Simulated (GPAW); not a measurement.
# Ga in GPAW: further runs

Aim: see how the results for Ga move with the level of theory and the settings. Levels: LDA, PBE, PBEsol, RPBE, r2SCAN. Tasks: relaxation of the atoms.

All numbers are computed with GPAW 26.7.0; they aren't measurements. Logs are shortened: lines on timing, memory, paths and dates and some standing lists are left out, and cuts for length are marked. The log counts tension as positive stress, the text compression.

### Step 1. The cell of the first run

The cell holds a slab with vacuum, 6 atoms: a = 2.985 Å, b = 2.985 Å, c = 24.928 Å, α = 90.00°, β = 90.00°, γ = 83.39°.

The slab is cut from a database's or a generator's crystal, which needn't be the stable form of the element.

### Step 2. Relaxation of the atoms, LDA (the (1 1 0) slab of Ga, cut from the database cell, not relaxed)

Contents of run.py:

```python
import numpy as np
from ase.constraints import FixAtoms
from ase.io import read, write
from ase.optimize import BFGS
from gpaw import GPAW, PW

atoms = read('Ga.xyz')
atoms.pbc = (True, True, False)
atoms.set_constraint(FixAtoms([0, 1, 2]))

calc = GPAW(mode=PW(450),
            xc='LDA',
            kpts={'size': (9, 9, 1), 'gamma': True},
            occupations={'name': 'fermi-dirac', 'width': 0.05},
            nbands=22,
            convergence={'density': 1e-05, 'energy': 1e-05},
            maxiter=150,
            poissonsolver={'dipolelayer': 'xy'},
            symmetry={'extra_ids': [1, 1, 1, 0, 0, 0], 'tolerance': 0.001},
            txt='gpaw.txt')
atoms.calc = calc
opt = BFGS(atoms, trajectory='relax.traj', logfile='-')
done = opt.run(fmax=0.02, steps=60)
calc.write('gs.gpw')
write('result.traj', atoms)
print('Converged:', done)
print('Cell:', atoms.cell.cellpar().round(4))
print('Volume:', round(atoms.get_volume(), 4))
print(atoms.get_scaled_positions().round(5))

v = calc.get_electrostatic_potential().mean(axis=(0, 1))
z = np.arange(len(v)) * atoms.cell[2, 2] / len(v)
ef = calc.get_fermi_level()
np.savetxt('planar.dat', np.c_[z, v], fmt='%.4f')
below, above = np.interp([1.5, atoms.cell[2, 2] - 1.5], z, v) - ef
print(f'Work functions: bottom {below:.4f} eV, top {above:.4f} eV')
print('Dipole moment:', *calc.get_dipole_moment().round(5), 'e A')
```

Contents of Ga.xyz:

```xyz
6
Lattice="2.9851085407 -0.0000000000 0.0000000000 0.3437091101 2.9652549718 -0.0000000000 0.0000000000 0.0000000000 24.9277792079" Properties=species:S:1:pos:R:3 pbc="T T T"
Ga     1.6644088254      1.4826274859      7.5000000000
Ga     0.0000000000      0.0000000000      9.4855558416
Ga     1.6644088254      1.4826274859     11.4711116831
Ga     0.0000000000      0.0000000000     13.4566675247
Ga     1.6644088254      1.4826274859     15.4422233663
Ga     0.0000000000      0.0000000000     17.4277792079
```

Potentials or basis: the program's PAW data sets (release 1.2.1) made for this functional, pw.

Command:

```sh
OMP_NUM_THREADS=1 python run.py
```

gpaw.txt:

```text
__  _  _
 | _ |_)|_||  |
 |__||  | ||/\| - 26.7.0

Input parameters:
  mode=PW(ecut=450.00000000000006),
  convergence={'density': 1e-05, 'energy': 1e-05},
  kpts=MonkhorstPack(size=(9, 9, 1), gamma=True),
  maxiter=150,
  nbands=22,
  occupations=Occupations(name='fermi-dirac', width=0.05),
  poissonsolver=PoissonSolver(dipolelayer='xy'),
  symmetry=Symmetry(extra_ids=array([1, 1, 1, 0, 0, 0]), tolerance=0.001),
  xc=XC(name='LDA')

Diagonalizing LCAO Hamiltonian
Converting LCAO to pw mode

       Ga

            Ga

       Ga
[... 5 lines left out ...]
            Ga

Atoms  # Å, Bohr magnetons
|   | symbol |        x |        y |         z |    initial magnetic moments |
|---|--------|----------|----------|-----------|-----------------------------|
| 0 |     Ga | 1.664409 | 1.482627 |  7.500000 | ( 0.0000,  0.0000,  0.0000) |
| 1 |     Ga | 0.000000 | 0.000000 |  9.485556 | ( 0.0000,  0.0000,  0.0000) |
| 2 |     Ga | 1.664409 | 1.482627 | 11.471112 | ( 0.0000,  0.0000,  0.0000) |
| 3 |     Ga | 0.000000 | 0.000000 | 13.456668 | ( 0.0000,  0.0000,  0.0000) |
| 4 |     Ga | 1.664409 | 1.482627 | 15.442223 | ( 0.0000,  0.0000,  0.0000) |
| 5 |     Ga | 0.000000 | 0.000000 | 17.427779 | ( 0.0000,  0.0000,  0.0000) |

Unit cell  # Å
| periodic |        x |         y |         z |   lengths |    angles |
|----------|----------|-----------|-----------|-----------|-----------|
|      yes | 2.985109 | -0.000000 |  0.000000 |  2.985109 | 90.000000 |
|      yes | 0.343709 |  2.965255 | -0.000000 |  2.985109 | 90.000000 |
|       no | 0.000000 |  0.000000 | 24.927779 | 24.927779 | 83.388228 |

Number of symmetries: 4
Symmetry operations  # r_c * U_cc + t_c -> r_c
|   | kind |            matrix            |
|---|------|------------------------------|
| 0 |  E   |  1, 0, 0,  0, 1, 0,  0, 0, 1 |
| 1 |  σ   |  0, 1, 0,  1, 0, 0,  0, 0, 1 |
| 2 |  σ   |  0,-1, 0, -1, 0, 0,  0, 0, 1 |
| 3 |  C2  | -1, 0, 0,  0,-1, 0,  0, 0, 1 |

BZ-sampling:
  Number of BZ points: 81
  Number of IBZ points: 25

  Monkhorst-Pack size: [9, 9, 1]
  Monkhorst-Pack shift: [0, 0, 0]

K-points  # in reciprocal-cell coordinates
|     |                                coordinates |     weight |
|-----|--------------------------------------------|------------|
|   0 | (  0.00000000,   0.00000000,   0.00000000) | 0.01234568 |
|   1 | (  0.11111111,  -0.11111111,   0.00000000) | 0.02469136 |
|   2 | (  0.11111111,   0.00000000,   0.00000000) | 0.04938272 |
|   3 | (  0.11111111,   0.11111111,   0.00000000) | 0.02469136 |
|   4 | (  0.22222222,  -0.22222222,   0.00000000) | 0.02469136 |
|   5 | (  0.22222222,  -0.11111111,   0.00000000) | 0.04938272 |
|   6 | (  0.22222222,   0.00000000,   0.00000000) | 0.04938272 |
|   7 | (  0.22222222,   0.11111111,   0.00000000) | 0.04938272 |
|   8 | (  0.22222222,   0.22222222,   0.00000000) | 0.02469136 |
|   9 | (  0.33333333,  -0.33333333,   0.00000000) | 0.02469136 |
| ... |                                            |            |
|  24 | (  0.44444444,   0.44444444,   0.00000000) | 0.02469136 |

Plane wave coefficients: 4828
Cutoff: 450.00000000000006 eV

Spin-components: 1 (collinear spins)
Bands:           22
Projectors:      30
Spin-degeneracy: 2
Datatype:        complex128

Parallelization:
  kpt:    1
  domain: 1
  band:   1

Density:
  Valence electrons: 18.0
  Components: 1
  Grid points: [ 15  15 125]
  Charge: 0.0  # |e|

Potential:
  Grid points: [ 15  15 125]

species:
  Ga:
    name:    Gallium
    Z:       31.0
    valence: 3
    core:    28
    charge:  0.0  # [|e|]
    compensation charges:
      type: gauss
      rc: 0.37  # [Å]
      lmax: 2
    cutoffs:
      filter: 2.06  # [Å]
      core: 4.17  # [Å]
    projectors
    | kind |    occ | energy [eV] | rcut [Å] |
    |------|--------|-------------|----------|
    |   4s |  2.000 |      -9.167 |    1.164 |
    |   4p |  1.000 |      -2.734 |    1.164 |
    |    s |        |      18.045 |    1.164 |
    |    p |        |      24.478 |    1.164 |
    |    d |        |       0.000 |    1.164 |

    Using partial waves for Ga as LCAO basis

Reference energy: -316848.336617  # eV

eigensolver:
  PPCG
  Converge bands: occupied
  niter=2

density mixing:
  MSR1-Mixer
  Pratt-step length: 0.05
  Maximum mixing coefficient: 0.75
  Old densities: 10
  SVD Regularization: 0.005
  Good broyden scale: 1.0
  Trust region scale: 1.0
  Backstep threshold: 4.0
  History deletion threshold: 6.0
  Fourier metric: weight=20.0, sigma=0.015

occupation numbers:
  Fermi-Dirac:
    width: 0.0500  # eV

<gpaw.new.pw.poisson.DipoleLayerPWPoissonSolver object>
xc functional:
  name: None

convergence criteria:
- Maximum integral of absolute [dens]ity change: 1e-05 electrons / valence electron
- Maximum [total energy] change in last 3 cyles: 1e-05 eV / valence electron
- Maximum integral of absolute [eigenst]ate change: 4e-08 eV^2 / valence electron
maximum number of iterations: 150
[... 60 lines left out ...]
No gap
No difference between direct/indirect transitions
vacuum-level: 5.325  # V
Workfunctions: 4.466, 4.466 eV (top, bottom)

Forces  # eV/Ang
|        x |        y |        z |
|----------|----------|----------|
|  0.00000 |  0.00000 |  0.04360 |  # Ga   0
|  0.00000 |  0.00000 |  0.05230 |  # Ga   1
| -0.00000 |  0.00000 | -0.00405 |  # Ga   2
|  0.00000 | -0.00000 |  0.00405 |  # Ga   3
|  0.00000 |  0.00000 | -0.05228 |  # Ga   4
|  0.00000 |  0.00000 | -0.04360 |  # Ga   5
[... 36 lines left out ...]
SCF iterations
|iter     | |      energy | eigst |  dens |
|---------|-|-------------|-------|-------|
|iter:   1| |  -20.534082c| -6.53 |       |
|iter:   2| |  -20.534326 | -7.31 | -3.03 |
|iter:   3| |  -20.534039 | -7.84c| -2.70 |
|iter:   4| |  -20.534044 | -7.60c| -3.58 |
|iter:   5| |  -20.534043c| -8.21c| -3.92 |
|iter:   6| |  -20.534040c| -7.69c| -4.02 |
|iter:   7| |  -20.534039c| -8.25c| -4.40 |
|iter:   8| |  -20.534039c| -8.36c| -4.49 |
|iter:   9| |  -20.534038c| -8.52c| -4.63 |
|iter:  10| |  -20.534038c| -8.71c| -4.65 |
|iter:  11| |  -20.534038c| -9.39c| -5.11c|
[... 40 lines left out ...]
No gap
No difference between direct/indirect transitions
vacuum-level: 5.325  # V
Workfunctions: 4.466, 4.466 eV (top, bottom)

Forces  # eV/Ang
|        x |       y |        z |
|----------|---------|----------|
| -0.00000 | 0.00000 |  0.04359 |  # Ga   0
|  0.00000 | 0.00000 |  0.05218 |  # Ga   1
| -0.00000 | 0.00000 | -0.00390 |  # Ga   2
|  0.00000 | 0.00000 |  0.00267 |  # Ga   3
|  0.00000 | 0.00000 | -0.05065 |  # Ga   4
|  0.00000 | 0.00000 | -0.04395 |  # Ga   5
[... 94 lines left out ...]
No gap
No difference between direct/indirect transitions
vacuum-level: 5.326  # V
Workfunctions: 4.475, 4.471 eV (top, bottom)

Forces  # eV/Ang
|        x |        y |        z |
|----------|----------|----------|
|  0.00000 |  0.00000 |  0.03939 |  # Ga   0
|  0.00000 |  0.00000 |  0.04819 |  # Ga   1
|  0.00000 |  0.00000 | -0.00541 |  # Ga   2
| -0.00000 |  0.00000 | -0.07582 |  # Ga   3
|  0.00000 | -0.00000 |  0.04702 |  # Ga   4
| -0.00000 |  0.00000 | -0.05343 |  # Ga   5
[... 11 lines left out ...]
            Ga

Atoms  # Å, Bohr magnetons
|   | symbol |         x |         y |         z |    initial magnetic moments |
|---|--------|-----------|-----------|-----------|-----------------------------|
| 0 |     Ga |  1.664409 |  1.482627 |  7.500000 | ( 0.0000,  0.0000,  0.0000) |
| 1 |     Ga |  0.000000 |  0.000000 |  9.485556 | ( 0.0000,  0.0000,  0.0000) |
| 2 |     Ga |  1.664409 |  1.482627 | 11.471112 | ( 0.0000,  0.0000,  0.0000) |
| 3 |     Ga | -0.000000 | -0.000000 | 13.458204 | ( 0.0000,  0.0000,  0.0000) |
| 4 |     Ga |  1.664409 |  1.482627 | 15.396359 | ( 0.0000,  0.0000,  0.0000) |
| 5 |     Ga | -0.000000 | -0.000000 | 17.386854 | ( 0.0000,  0.0000,  0.0000) |
[... 67 lines left out ...]
No gap
No difference between direct/indirect transitions
vacuum-level: 5.326  # V
Workfunctions: 4.476, 4.471 eV (top, bottom)

Forces  # eV/Ang
|       x |       y |        z |
|---------|---------|----------|
| 0.00000 | 0.00000 |  0.03982 |  # Ga   0
| 0.00000 | 0.00000 |  0.04785 |  # Ga   1
| 0.00000 | 0.00000 | -0.00672 |  # Ga   2
| 0.00000 | 0.00000 | -0.07011 |  # Ga   3
| 0.00000 | 0.00000 |  0.03984 |  # Ga   4
| 0.00000 | 0.00000 | -0.05070 |  # Ga   5
[... 11 lines left out ...]
            Ga

Atoms  # Å, Bohr magnetons
|   | symbol |         x |         y |         z |    initial magnetic moments |
|---|--------|-----------|-----------|-----------|-----------------------------|
| 0 |     Ga |  1.664409 |  1.482627 |  7.500000 | ( 0.0000,  0.0000,  0.0000) |
| 1 |     Ga |  0.000000 |  0.000000 |  9.485556 | ( 0.0000,  0.0000,  0.0000) |
| 2 |     Ga |  1.664409 |  1.482627 | 11.471112 | ( 0.0000,  0.0000,  0.0000) |
| 3 |     Ga |  0.000000 | -0.000000 | 13.444127 | ( 0.0000,  0.0000,  0.0000) |
| 4 |     Ga |  1.664409 |  1.482627 | 15.396138 | ( 0.0000,  0.0000,  0.0000) |
| 5 |     Ga | -0.000000 |  0.000000 | 17.368882 | ( 0.0000,  0.0000,  0.0000) |
[... 72 lines left out ...]
No gap
No difference between direct/indirect transitions
vacuum-level: 5.328  # V
Workfunctions: 4.489, 4.472 eV (top, bottom)

Forces  # eV/Ang
|        x |        y |        z |
|----------|----------|----------|
|  0.00000 |  0.00000 |  0.04353 |  # Ga   0
|  0.00000 |  0.00000 |  0.04113 |  # Ga   1
| -0.00000 |  0.00000 | -0.02792 |  # Ga   2
|  0.00000 | -0.00000 | -0.02603 |  # Ga   3
|  0.00000 |  0.00000 | -0.01698 |  # Ga   4
|  0.00000 |  0.00000 | -0.01361 |  # Ga   5
[... 94 lines left out ...]
No gap
No difference between direct/indirect transitions
vacuum-level: 5.330  # V
Workfunctions: 4.500, 4.474 eV (top, bottom)

Forces  # eV/Ang
|        x |        y |        z |
|----------|----------|----------|
|  0.00000 |  0.00000 |  0.04499 |  # Ga   0
|  0.00000 |  0.00000 |  0.03480 |  # Ga   1
|  0.00000 |  0.00000 | -0.04568 |  # Ga   2
| -0.00000 |  0.00000 | -0.01269 |  # Ga   3
|  0.00000 | -0.00000 | -0.03290 |  # Ga   4
|  0.00000 |  0.00000 |  0.01153 |  # Ga   5
[... 11 lines left out ...]
            Ga

Atoms  # Å, Bohr magnetons
|   | symbol |         x |         y |         z |    initial magnetic moments |
|---|--------|-----------|-----------|-----------|-----------------------------|
| 0 |     Ga |  1.664409 |  1.482627 |  7.500000 | ( 0.0000,  0.0000,  0.0000) |
| 1 |     Ga |  0.000000 |  0.000000 |  9.485556 | ( 0.0000,  0.0000,  0.0000) |
| 2 |     Ga |  1.664409 |  1.482627 | 11.471112 | ( 0.0000,  0.0000,  0.0000) |
| 3 |     Ga | -0.000000 | -0.000000 | 13.429845 | ( 0.0000,  0.0000,  0.0000) |
| 4 |     Ga |  1.664409 |  1.482627 | 15.372251 | ( 0.0000,  0.0000,  0.0000) |
| 5 |     Ga |  0.000000 |  0.000000 | 17.330418 | ( 0.0000,  0.0000,  0.0000) |
[... 72 lines left out ...]
No gap
No difference between direct/indirect transitions
vacuum-level: 5.331  # V
Workfunctions: 4.506, 4.476 eV (top, bottom)

Forces  # eV/Ang
|        x |       y |        z |
|----------|---------|----------|
|  0.00000 | 0.00000 |  0.04453 |  # Ga   0
|  0.00000 | 0.00000 |  0.03122 |  # Ga   1
|  0.00000 | 0.00000 | -0.05508 |  # Ga   2
|  0.00000 | 0.00000 | -0.01738 |  # Ga   3
| -0.00000 | 0.00000 | -0.02396 |  # Ga   4
|  0.00000 | 0.00000 |  0.02071 |  # Ga   5
[... 11 lines left out ...]
            Ga

Atoms  # Å, Bohr magnetons
|   | symbol |         x |         y |         z |    initial magnetic moments |
|---|--------|-----------|-----------|-----------|-----------------------------|
| 0 |     Ga |  1.664409 |  1.482627 |  7.500000 | ( 0.0000,  0.0000,  0.0000) |
| 1 |     Ga |  0.000000 |  0.000000 |  9.485556 | ( 0.0000,  0.0000,  0.0000) |
| 2 |     Ga |  1.664409 |  1.482627 | 11.471112 | ( 0.0000,  0.0000,  0.0000) |
| 3 |     Ga | -0.000000 | -0.000000 | 13.429591 | ( 0.0000,  0.0000,  0.0000) |
| 4 |     Ga |  1.664409 |  1.482627 | 15.369284 | ( 0.0000,  0.0000,  0.0000) |
| 5 |     Ga |  0.000000 |  0.000000 | 17.328512 | ( 0.0000,  0.0000,  0.0000) |
[... 69 lines left out ...]
No gap
No difference between direct/indirect transitions
vacuum-level: 5.331  # V
Workfunctions: 4.506, 4.476 eV (top, bottom)

Forces  # eV/Ang
|        x |       y |        z |
|----------|---------|----------|
|  0.00000 | 0.00000 |  0.04419 |  # Ga   0
|  0.00000 | 0.00000 |  0.03101 |  # Ga   1
|  0.00000 | 0.00000 | -0.05621 |  # Ga   2
|  0.00000 | 0.00000 | -0.02140 |  # Ga   3
|  0.00000 | 0.00000 | -0.01638 |  # Ga   4
| -0.00000 | 0.00000 |  0.01840 |  # Ga   5
[... 90 lines left out ...]
No gap
No difference between direct/indirect transitions
vacuum-level: 5.331  # V
Workfunctions: 4.505, 4.476 eV (top, bottom)

Forces  # eV/Ang
|       x |       y |        z |
|---------|---------|----------|
| 0.00000 | 0.00000 |  0.04345 |  # Ga   0
| 0.00000 | 0.00000 |  0.03072 |  # Ga   1
| 0.00000 | 0.00000 | -0.05860 |  # Ga   2
| 0.00000 | 0.00000 | -0.02357 |  # Ga   3
| 0.00000 | 0.00000 | -0.00732 |  # Ga   4
| 0.00000 | 0.00000 |  0.01522 |  # Ga   5
[... 91 lines left out ...]
No gap
No difference between direct/indirect transitions
vacuum-level: 5.331  # V
Workfunctions: 4.502, 4.476 eV (top, bottom)

Forces  # eV/Ang
|       x |        y |        z |
|---------|----------|----------|
| 0.00000 |  0.00000 |  0.04239 |  # Ga   0
| 0.00000 | -0.00000 |  0.03079 |  # Ga   1
| 0.00000 |  0.00000 | -0.06218 |  # Ga   2
| 0.00000 |  0.00000 | -0.02202 |  # Ga   3
| 0.00000 | -0.00000 |  0.00242 |  # Ga   4
| 0.00000 |  0.00000 |  0.00843 |  # Ga   5
[... 91 lines left out ...]
No gap
No difference between direct/indirect transitions
vacuum-level: 5.330  # V
Workfunctions: 4.497, 4.475 eV (top, bottom)

Forces  # eV/Ang
|       x |       y |        z |
|---------|---------|----------|
| 0.00000 | 0.00000 |  0.04132 |  # Ga   0
| 0.00000 | 0.00000 |  0.03077 |  # Ga   1
| 0.00000 | 0.00000 | -0.06861 |  # Ga   2
| 0.00000 | 0.00000 | -0.01260 |  # Ga   3
| 0.00000 | 0.00000 |  0.00805 |  # Ga   4
| 0.00000 | 0.00000 |  0.00092 |  # Ga   5

# Writing to gs.gpw (mode='')
```

Wall time 7.6 min (1 thread of Arm Neoverse V1, shared host); peak memory 0.24 GiB.

Results:

```yaml
Free_energy: -20.5492 eV
Energy_gained_by_relaxing: 0.8 meV/atom
Ionic_steps: 11
Band_gap_on_the_k_mesh: none (metal or under the smearing width)
Dipole_across_the_slab: 0.00 e·Å
Work_function_of_the_upper_face: 4.50 eV
Work_function_of_the_lower_face: 4.47 eV
```

Step by step:
```csv
step,energy change (eV),largest force (eV/Å)
1,0.0000,0.0523
2,-0.0001,0.0522
3,-0.0022,0.0758
4,-0.0023,0.0701
5,-0.0039,0.0435
6,-0.0046,0.0457
7,-0.0048,0.0551
8,-0.0049,0.0562
9,-0.0049,0.0586
10,-0.0050,0.0622
11,-0.0050,0.0686
```

Final structure:
```
Ga
1.0
     2.98511    0.00000    0.00000
     0.34371    2.96525    0.00000
     0.00000    0.00000   24.92778
Ga
6
Direct
  0.50000 0.50000 0.30087
  0.00000 0.00000 0.38052
  0.50000 0.50000 0.46017
  0.00000 0.00000 0.53847
  0.50000 0.50000 0.61620
  0.00000 0.00000 0.69515
```

Caveat: the cutoff is short for stress and forces, so pressures can be off by a GPa or more; the real-space grid changes only in steps as the cell moves.

(Continued in part 2 of 3.)
